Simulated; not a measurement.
# SnPt3: the cost of one run

Program: an electronic-structure code. These are calculated values, not measurements.

1 further run of the same task is left out (set aside as unsound or not needed).

### Step 1. The system as given

It takes space group Pm-3m (No. 221, cubic). Conventional cell: a = 4.000 Å, b = 4.000 Å, c = 4.000 Å, α = 90.00°, β = 90.00°, γ = 90.00°. Sn (site symmetry m-3m) is surrounded by 12 Pt at 2.83 Å. Around Pt (site symmetry 4/mmm) lie 4 Sn at 2.83 Å and 8 Pt at 2.83 Å.

As a file:

```xyz
4
Lattice="4.0000 0.0000 0.0000 0.0000 4.0000 0.0000 0.0000 0.0000 4.0000" Properties=species:S:1:pos:R:3 pbc="T T T"
Sn    0.0000    0.0000    0.0000
Pt    0.0000    2.0000    2.0000
Pt    2.0000    0.0000    2.0000
Pt    2.0000    2.0000    0.0000
```

The structure comes from the Crystallography Open Database.

### Step 2. Functional and cell changed: PBE

What differs from the listed cell: strain xx, yy, zz, yz, xz, xy = +0.8, +0.8, +0.8, +0.0, +0.0, +0.0 %.

input.yaml

```yaml
crystal:
  lattice:
    - [4.03236, 0.0, 0.0]
    - [0.0, 4.03236, 0.0]
    - [0.0, 0.0, 4.03236]
  atoms:
    - { symbol: Sn, position: [0.0, 0.0, 0.0] }
    - { symbol: Pt, position: [0.0, 0.5, 0.5] }
    - { symbol: Pt, position: [0.5, 0.0, 0.5] }
    - { symbol: Pt, position: [0.5, 0.5, 0.0] }
basis:
  ecutwfc: 420
kpoints:
  mp_grid: { grid: [10, 10, 10] }
hamiltonian:
  xc: pbe
scf:
  occupations: { method: gaussian, width: 0.1 }
output:
  forces: true
  stress: true
  eigenvalues: true
  populations: true
  write_density: true
  write_potential: true
  elf: true
  volumetric_format: npy
```

Run with:

```
> dft run input.yaml --threads 1 --pin off --max-ram 1331MiB --backend cpu --events-out ev --progress --plain --runs-dir out
```

**Question.** How long does this run take on 1 thread of an x86-64 CPU, shared host, and how much memory does it need?

About 19 s, with a peak of 0.42 GiB.
